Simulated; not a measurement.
# ZrIn: the γ surface of a lattice plane, part 2 of 3

Aim: map the energy of ZrIn (P4/mmm, No. 123; 6 atoms in the cell) over two coordinates, and find its wells, ridges and stiffness.

DFT PBEsol, scalar-relativistic, plane waves, PAW.

## (4) Reference cell: the relaxed cell repeated 3 times

input.yaml reads:

```yaml
crystal:
  lattice:
    - [0.0, -3.1161869068, 0.0]
    - [0.0, 0.0, -4.377809609]
    - [9.3485607203, 0.0, 0.0]
  atoms:
    - { symbol: Zr, position: [1.0, 0.0, 0.3333333333] }
    - { symbol: Zr, position: [1.0, 0.0, 0.6666666667] }
    - { symbol: Zr, position: [1.0, 0.0, 0.0] }
    - { symbol: In, position: [0.5, 0.5, 0.1666666667] }
    - { symbol: In, position: [0.5, 0.5, 0.5] }
    - { symbol: In, position: [0.5, 0.5, 0.8333333333] }
basis:
  ecutwfc: 420
kpoints:
  mp_grid: { grid: [14, 10, 5] }
hamiltonian:
  xc: pbesol
scf:
  occupations: { method: gaussian, width: 0.15 }
output:
  forces: true
  stress: true
  eigenvalues: true
  write_density: true
  write_potential: true
  elf: true
  volumetric_format: npy
```

Run with:

```console
> dft run input.yaml --threads 4 --pin off --max-ram 8192MiB --backend cpu --events-out ev --progress --plain --runs-dir out
```

The log of the run, shortened:

```text
[...]
SCF converged after 6 iterations
Free energy (F): -28964.507552 eV
[...]
E sigma→0 (E₀):  -28964.484555 eV
Entropy (-TS):   -0.045994 eV (-7.666 meV/atom)
Fermi energy:    14.167097 eV
[...]
--- Forces (eV/Å), atoms counted from 1 ---
  atom   1  Zr     0.00000000    -0.00000000     0.00000000
  atom   2  Zr    -0.00000000    -0.00000000     0.00000000
  atom   3  Zr     0.00000000    -0.00000000     0.00000000
  atom   4  In     0.00000000     0.00000000     0.00000000
  atom   5  In     0.00000000     0.00000000     0.00000000
  atom   6  In     0.00000000     0.00000000     0.00000000
[...]
--- Stress (GPa, compression-positive) ---
       -0.058380       0.000000       0.000000
       -0.000000       0.073289      -0.000000
        0.000000      -0.000000       0.019796
  P = ⅓ Tr σ = 0.0116 GPa (0.116 kbar)
--- Band table (eV; the first three rows and the last of 144) ---
[...]
```

Run time: 4.1 s. Hardware: 4 threads of AMD EPYC 9B45 (Zen 5), shared host; peak memory 0.94 GiB.

Density in a lattice plane of the grid's cell (edges 3.12 and 9.35 Å, at 0.000 of the third edge), which holds Zr.

Values in e/Å³, 12 rows by 6 columns:
```
1.78 0.79 0.20 0.15 0.20 0.79
0.23 0.18 0.13 0.13 0.13 0.18
1.83 0.81 0.20 0.15 0.20 0.81
2.90 3.53 0.61 0.22 0.61 3.53
1.84 0.83 0.20 0.15 0.20 0.83
0.23 0.18 0.13 0.13 0.13 0.18
1.84 0.83 0.20 0.15 0.20 0.83
2.90 3.53 0.61 0.22 0.61 3.53
1.83 0.81 0.20 0.15 0.20 0.81
0.23 0.18 0.13 0.13 0.13 0.18
1.78 0.79 0.20 0.15 0.20 0.79
2.70 3.58 0.62 0.22 0.62 3.58
```
Columns run along the first of these edges and rows up along the second, over one cell in 6 and 12 even steps from the bottom left corner. Atoms in the plane (fractional): Zr at (0.00, 0.33), Zr at (0.00, 0.67), Zr at (0.00, 0.00).

ELF in the same plane.

Values, 12 rows by 6 columns:
```
0.76 0.42 0.12 0.31 0.12 0.42
0.35 0.31 0.34 0.45 0.34 0.31
0.75 0.43 0.12 0.31 0.12 0.43
0.03 0.76 0.44 0.36 0.44 0.76
0.75 0.42 0.13 0.31 0.13 0.42
0.35 0.30 0.34 0.44 0.34 0.30
0.75 0.42 0.13 0.31 0.13 0.42
0.03 0.76 0.44 0.36 0.44 0.76
0.75 0.43 0.12 0.31 0.12 0.43
0.35 0.31 0.34 0.45 0.34 0.31
0.76 0.42 0.12 0.31 0.12 0.42
0.00 0.76 0.45 0.36 0.45 0.76
```
Columns run along the first of these edges and rows up along the second, over one cell in 6 and 12 even steps from the bottom left corner. Atoms in the plane (fractional): Zr at (0.00, 0.33), Zr at (0.00, 0.67), Zr at (0.00, 0.00).

Both are smooth fields of the valence electrons: close to the nuclei they are not physical.

Outside the cores ELF peaks at 0.52 beside In, off the lines to its neighbours, 1.6 Å from In; 0.46 between the atoms, 1.8 Å from In.

## (5) Variant: occupations.width 0.1, accuracy medium, ecutwfc left out

Edit input.yaml of step 4 so:

```diff
@@ -12,4 +12,2 @@
     - { symbol: In, position: [0.5, 0.5, 0.8333333333] }
-basis:
-  ecutwfc: 420
 kpoints:
@@ -19,10 +17,7 @@
 scf:
-  occupations: { method: gaussian, width: 0.15 }
+  occupations: { method: gaussian, width: 0.1 }
 output:
   forces: true
+  eigenvalues: true
   stress: true
-  eigenvalues: true
-  write_density: true
-  write_potential: true
-  elf: true
-  volumetric_format: npy
+accuracy: medium
```

Run with:

```console
> dft run input.yaml --threads 4 --pin off --max-ram 8192MiB --backend cpu --events-out ev --progress --plain --runs-dir out
```

The log of the run, shortened:

```text
Warning: RAYON_NUM_THREADS=4 ignored (pool sized by the plan → 4); use --threads N
[...]
[... 4 set-up lines as earlier in the session ...]
[...]
Crystal: 6 atoms, lattice volume = 127.534 Å³
[...]
  atom   3  Zr     0.00000000     0.00000000     0.00000000
  atom   4  In    -0.00000000     0.00000000     0.00000000
  atom   5  In     0.00000000     0.00000000     0.00000000
  atom   6  In     0.00000000     0.00000000     0.00000000
[...]
--- Stress (GPa, compression-positive) ---
       -0.055758       0.000000       0.000000
        0.000000       0.022129       0.000000
        0.000000       0.000000       0.040060
  P = ⅓ Tr σ = 0.0021 GPa (0.021 kbar)
--- Band table (eV; the first three rows and the last of 144) ---
[...]
```

Run time: 3.3 s. Hardware: 4 threads of AMD EPYC 9B45 (Zen 5), shared host; peak memory 0.94 GiB.

```tsv
run	ending	energy change	pressure (GPa)	gap (eV)	force (eV/Å)	cycles	time
step 4	converged	0	0.0	0.00	0.00	6	4.1 s
variant	converged	-0.1 meV/atom (σ→0)	0.0	0.00	0.00	6	3.3 s
```

Changing the smearing hardly moves the energy: -0.1 meV/atom.

## (6) The grid

Gamma surface: rigid slide across a plane, one fault a cell; the plane is (1 0 0) of the conventional cell, and the faces at the cut hold Zr and In.

- slide along a1: 12 values from 0.000 to 0.917, periodic
- slide along a2: 12 values from 0.000 to 0.917, periodic

Nothing else is relaxed (rigid halves, spacing across the cut fixed). Energies count from the perfect crystal. Points are written as (first, second).

The two vectors of the plane (Å): (0.000, -3.116, 0.000); (0.000, 0.000, -4.378).

Below, 8 of the grid's runs; all are launched alike.

## (7) Point (2/12, 6/12) of the map's two axes

input.yaml reads:

```yaml
crystal:
  lattice:
    - [0.0, -3.1161869068, 0.0]
    - [0.0, 0.0, -4.377809609]
    - [9.3485607203, -0.5193644845, -2.1889048045]
  atoms:
    - { symbol: Zr, position: [0.9583361111, -0.1249916667, 0.2499833333] }
    - { symbol: Zr, position: [0.9027805556, -0.2916583333, 0.5833166667] }
    - { symbol: Zr, position: [0.847225, -0.458325, 0.91665] }
    - { symbol: In, position: [0.4861138889, 0.4583416667, 0.0833166667] }
    - { symbol: In, position: [0.4305583333, 0.291675, 0.41665] }
    - { symbol: In, position: [0.3750027778, 0.1250083333, 0.7499833333] }
basis:
  ecutwfc: 420
kpoints:
  mp_grid: { grid: [14, 10, 5] }
hamiltonian:
  xc: pbesol
scf:
  occupations: { method: gaussian, width: 0.15 }
output:
  forces: true
  stress: true
  eigenvalues: true
```

Run with:

```console
> dft run input.yaml --threads 4 --pin off --max-ram 8192MiB --backend cpu --events-out ev --progress --plain --runs-dir out
```

The log of the run, shortened:

```text
Warning: crystal.symmetry: narrowed to the stabiliser of the k-point mesh — unitary ops 2 → 1; excluded 1 operation that carries a point of the 14×10×5 mesh (shift [0, 0, 0]) off the mesh (the run samples exactly the mesh kpoints.mp_grid names, as under crystal.symmetry.detect: false, and [...]
Warning: RAYON_NUM_THREADS=4 ignored (pool sized by the plan → 4); use --threads N
[...]
[... 3 set-up lines as earlier in the session ...]
[...]
Fermi energy:    14.112511 eV
[...]
--- Forces (eV/Å), atoms counted from 1 ---
  atom   1  Zr    -0.41384360    -0.08866633     0.00018111
  atom   2  Zr     0.05774007    -0.06267710    -0.00018308
  atom   3  Zr   -27.86977374   -15.03208767    -0.00014365
  atom   4  In    27.72977097    15.17696335     0.00007222
  atom   5  In     0.19117886     0.04311862     0.00016130
  atom   6  In     0.30493488    -0.03665363    -0.00008793
[...]
--- Stress (GPa, compression-positive) ---
       52.960953      29.903947      -0.000271
       29.903947      29.246236      -0.000410
       -0.000271      -0.000410      -2.241271
  P = ⅓ Tr σ = 26.6553 GPa (266.553 kbar)
--- Band table (eV; the first three rows and the last of 352) ---
[...]
```

Wall time 13 s (4 threads of AMD EPYC 9B45 (Zen 5), shared host); peak memory 1.6 GiB.

Energy on the map's scale: 12243 mJ/m².

## (8) The run at (0/12, 6/12) of the map's two axes

input.yaml reads:

```yaml
crystal:
  lattice:
    - [0.0, -3.1161869068, 0.0]
    - [0.0, 0.0, -4.377809609]
    - [9.3485607203, 0.0, -2.1889048045]
  atoms:
    - { symbol: Zr, position: [1.0, -0.1249916667, 0.2499833333] }
    - { symbol: Zr, position: [1.0, -0.2916583333, 0.5833166667] }
    - { symbol: Zr, position: [1.0, -0.458325, 0.91665] }
    - { symbol: In, position: [0.5, 0.4583416667, 0.0833166667] }
    - { symbol: In, position: [0.5, 0.291675, 0.41665] }
    - { symbol: In, position: [0.5, 0.1250083333, 0.7499833333] }
basis:
  ecutwfc: 420
kpoints:
  mp_grid: { grid: [14, 10, 5] }
hamiltonian:
  xc: pbesol
scf:
  occupations: { method: gaussian, width: 0.15 }
output:
  forces: true
  stress: true
  eigenvalues: true
```

Run with:

```console
> dft run input.yaml --threads 4 --pin off --max-ram 8192MiB --backend cpu --events-out ev --progress --plain --runs-dir out
```

The log of the run, shortened:

```text
[...]
SCF converged after 8 iterations
Free energy (F): -28957.985892 eV
[...]
E sigma→0 (E₀):  -28957.955873 eV
Entropy (-TS):   -0.060037 eV (-10.006 meV/atom)
Fermi energy:    14.105651 eV
[...]
--- Forces (eV/Å), atoms counted from 1 ---
  atom   1  Zr    -0.16606648     0.00000000    -0.00169752
  atom   2  Zr    -0.11649958     0.00000000     0.00168691
  atom   3  Zr   -15.45448649     0.00000000    -0.00064588
  atom   4  In    15.39204923     0.00000000     0.00138954
  atom   5  In     0.17172173     0.00000000     0.00037408
  atom   6  In     0.17330091     0.00000000    -0.00110686
[...]
--- Stress (GPa, compression-positive) ---
       29.844108       0.000000      -0.000668
        0.000000      31.086232       0.000000
       -0.000668       0.000000      -1.562893
  P = ⅓ Tr σ = 19.7891 GPa (197.891 kbar)
--- Band table (eV; the first three rows and the last of 208) ---
[...]
```

It took 7.6 s on 4 threads of AMD EPYC 9B45 (Zen 5), shared host; peak memory 1.1 GiB.

Energy on the map's scale: 7659 mJ/m².

## (9) Grid point (0/12, 4/12) of the map's two axes

input.yaml reads:

```yaml
crystal:
  lattice:
    - [0.0, -3.1161869068, 0.0]
    - [0.0, 0.0, -4.377809609]
    - [9.3485607203, 0.0, -1.4592698697]
  atoms:
    - { symbol: Zr, position: [1.0, -0.0833277778, 0.2499833333] }
    - { symbol: Zr, position: [1.0, -0.1944388889, 0.5833166667] }
    - { symbol: Zr, position: [1.0, -0.30555, 0.91665] }
    - { symbol: In, position: [0.5, 0.4722277778, 0.0833166667] }
    - { symbol: In, position: [0.5, 0.3611166667, 0.41665] }
    - { symbol: In, position: [0.5, 0.2500055556, 0.7499833333] }
basis:
  ecutwfc: 420
kpoints:
  mp_grid: { grid: [14, 10, 5] }
hamiltonian:
  xc: pbesol
scf:
  occupations: { method: gaussian, width: 0.15 }
output:
  forces: true
  stress: true
  eigenvalues: true
```

Run with:

```console
> dft run input.yaml --threads 4 --pin off --max-ram 8192MiB --backend cpu --events-out ev --progress --plain --runs-dir out
```

The log of the run, shortened:

```text
[...]
SCF converged after 7 iterations
Free energy (F): -28960.177272 eV
[...]
E sigma→0 (E₀):  -28960.153843 eV
Entropy (-TS):   -0.046858 eV (-7.810 meV/atom)
Fermi energy:    14.216387 eV
[...]
--- Forces (eV/Å), atoms counted from 1 ---
  atom   1  Zr    -0.00960624     0.00000000     0.24103353
  atom   2  Zr    -0.06053704     0.00000000     0.02151429
  atom   3  Zr    -9.69380480     0.00000000    -4.97224506
  atom   4  In     9.62371725     0.00000000     4.70638915
  atom   5  In     0.14342650     0.00000000     0.01758469
  atom   6  In    -0.00320232     0.00000000    -0.01424597
[...]
--- Stress (GPa, compression-positive) ---
       18.086365       0.000000       9.838973
        0.000000      21.022638       0.000000
        9.838975       0.000000       2.183065
  P = ⅓ Tr σ = 13.7640 GPa (137.640 kbar)
--- Band table (eV; the first three rows and the last of 208) ---
[...]
```

It took 6.9 s on 4 threads of AMD EPYC 9B45 (Zen 5), shared host; peak memory 1.1 GiB.

Energy on the map's scale: 5086 mJ/m².

## (10) Grid point (0/12, 5/12) of the map's two axes

input.yaml reads:

```yaml
crystal:
  lattice:
    - [0.0, -3.1161869068, 0.0]
    - [0.0, 0.0, -4.377809609]
    - [9.3485607203, 0.0, -1.8240873371]
  atoms:
    - { symbol: Zr, position: [1.0, -0.1041597222, 0.2499833333] }
    - { symbol: Zr, position: [1.0, -0.2430486111, 0.5833166667] }
    - { symbol: Zr, position: [1.0, -0.3819375, 0.91665] }
    - { symbol: In, position: [0.5, 0.4652847222, 0.0833166667] }
    - { symbol: In, position: [0.5, 0.3263958333, 0.41665] }
    - { symbol: In, position: [0.5, 0.1875069444, 0.7499833333] }
basis:
  ecutwfc: 420
kpoints:
  mp_grid: { grid: [14, 10, 5] }
hamiltonian:
  xc: pbesol
scf:
  occupations: { method: gaussian, width: 0.15 }
output:
  forces: true
  stress: true
  eigenvalues: true
```

Run with:

```console
> dft run input.yaml --threads 4 --pin off --max-ram 8192MiB --backend cpu --events-out ev --progress --plain --runs-dir out
```

The log of the run, shortened:

```text
[...]
SCF converged after 8 iterations
Free energy (F): -28958.613638 eV
[...]
E sigma→0 (E₀):  -28958.584607 eV
Entropy (-TS):   -0.058062 eV (-9.677 meV/atom)
Fermi energy:    14.138241 eV
[...]
--- Forces (eV/Å), atoms counted from 1 ---
  atom   1  Zr    -0.12710079     0.00000000     0.06875263
  atom   2  Zr    -0.11085694     0.00000000     0.02026076
  atom   3  Zr   -13.74501633     0.00000000    -3.29055532
  atom   4  In    13.69026936     0.00000000     3.20505293
  atom   5  In     0.16436353     0.00000000     0.01254451
  atom   6  In     0.12833699     0.00000000    -0.01606388
[...]
--- Stress (GPa, compression-positive) ---
       26.355597       0.000000       6.468262
        0.000000      28.144621       0.000000
        6.468262       0.000000      -0.236953
  P = ⅓ Tr σ = 18.0878 GPa (180.878 kbar)
--- Band table (eV; the first three rows and the last of 208) ---
[...]
```

Run time: 8.4 s. Hardware: 4 threads of AMD EPYC 9B45 (Zen 5), shared host; peak memory 1.1 GiB.

On the map this point reads 6922 mJ/m².

## (11) Point (0/12, 3/12) of the map's two axes

input.yaml reads:

```yaml
crystal:
  lattice:
    - [0.0, -3.1161869068, 0.0]
    - [0.0, 0.0, -4.377809609]
    - [9.3485607203, 0.0, -1.0944524022]
  atoms:
    - { symbol: Zr, position: [1.0, -0.0624958333, 0.2499833333] }
    - { symbol: Zr, position: [1.0, -0.1458291667, 0.5833166667] }
    - { symbol: Zr, position: [1.0, -0.2291625, 0.91665] }
    - { symbol: In, position: [0.5, 0.4791708333, 0.0833166667] }
    - { symbol: In, position: [0.5, 0.3958375, 0.41665] }
    - { symbol: In, position: [0.5, 0.3125041667, 0.7499833333] }
basis:
  ecutwfc: 420
kpoints:
  mp_grid: { grid: [14, 10, 5] }
hamiltonian:
  xc: pbesol
scf:
  occupations: { method: gaussian, width: 0.15 }
output:
  forces: true
  stress: true
  eigenvalues: true
```

Run with:

```console
> dft run input.yaml --threads 4 --pin off --max-ram 8192MiB --backend cpu --events-out ev --progress --plain --runs-dir out
```

The log of the run, shortened:

```text
Warning: RAYON_NUM_THREADS=4 ignored (pool sized by the plan → 4); use --threads N
[...]
[... 4 set-up lines as earlier in the session ...]
[...]
Crystal: 6 atoms, lattice volume = 127.534 Å³
[...]
  atom   3  Zr    -5.39018701     0.00000000    -4.49424094
  atom   4  In     5.32923435     0.00000000     4.25654381
  atom   5  In     0.10836183     0.00000000     0.03450354
  atom   6  In    -0.08396811     0.00000000    -0.07879653
[...]
--- Stress (GPa, compression-positive) ---
        9.862012       0.000000       9.316643
        0.000000      12.549477       0.000000
        9.316644       0.000000       3.133886
  P = ⅓ Tr σ = 8.5151 GPa (85.151 kbar)
--- Band table (eV; the first three rows and the last of 208) ---
[...]
```

Wall time 7.1 s (4 threads of AMD EPYC 9B45 (Zen 5), shared host); peak memory 1.1 GiB.

Energy on the map's scale: 3000 mJ/m².

## (12) Point (6/12, 3/12) of the map's two axes

input.yaml reads:

```yaml
crystal:
  lattice:
    - [0.0, -3.1161869068, 0.0]
    - [0.0, 0.0, -4.377809609]
    - [9.3485607203, -1.5580934534, -1.0944524022]
  atoms:
    - { symbol: Zr, position: [0.8750083333, -0.0624958333, 0.2499833333] }
    - { symbol: Zr, position: [0.7083416667, -0.1458291667, 0.5833166667] }
    - { symbol: Zr, position: [0.541675, -0.2291625, 0.91665] }
    - { symbol: In, position: [0.4583416667, 0.4791708333, 0.0833166667] }
    - { symbol: In, position: [0.291675, 0.3958375, 0.41665] }
    - { symbol: In, position: [0.1250083333, 0.3125041667, 0.7499833333] }
basis:
  ecutwfc: 420
kpoints:
  mp_grid: { grid: [14, 10, 5] }
hamiltonian:
  xc: pbesol
scf:
  occupations: { method: gaussian, width: 0.15 }
output:
  forces: true
  stress: true
  eigenvalues: true
```

Run with:

```console
> dft run input.yaml --threads 4 --pin off --max-ram 8192MiB --backend cpu --events-out ev --progress --plain --runs-dir out
```

The log of the run, shortened:

```text
Warning: crystal.symmetry: narrowed to the stabiliser of the k-point mesh — unitary ops 2 → 1; excluded 1 operation that carries a point of the 14×10×5 mesh (shift [0, 0, 0]) off the mesh (the run samples exactly the mesh kpoints.mp_grid names, as under crystal.symmetry.detect: false, and [...]
Warning: RAYON_NUM_THREADS=4 ignored (pool sized by the plan → 4); use --threads N
[...]
[... 3 set-up lines as earlier in the session ...]
[...]
Fermi energy:    14.226318 eV
[...]
--- Forces (eV/Å), atoms counted from 1 ---
  atom   1  Zr    -0.32457137    -0.00018779     0.31847399
  atom   2  Zr     0.12984506     0.00053901    -0.04448177
  atom   3  Zr   -23.57752402    -0.00061782   -16.77269343
  atom   4  In    23.47603113     0.00003904    16.53682209
  atom   5  In     0.13727328     0.00005127     0.02085004
  atom   6  In     0.15894321     0.00017629    -0.05896247
[...]
--- Stress (GPa, compression-positive) ---
       44.056787      -0.003537      34.088743
       -0.003537       0.679343       0.000234
       34.088743       0.000234      19.132493
  P = ⅓ Tr σ = 21.2895 GPa (212.895 kbar)
--- Band table (eV; the first three rows and the last of 352) ---
[...]
```

Run time: 13 s. Hardware: 4 threads of AMD EPYC 9B45 (Zen 5), shared host; peak memory 1.6 GiB.

Energy on the map's scale: 10786 mJ/m².

(Continued in part 3 of 3.)
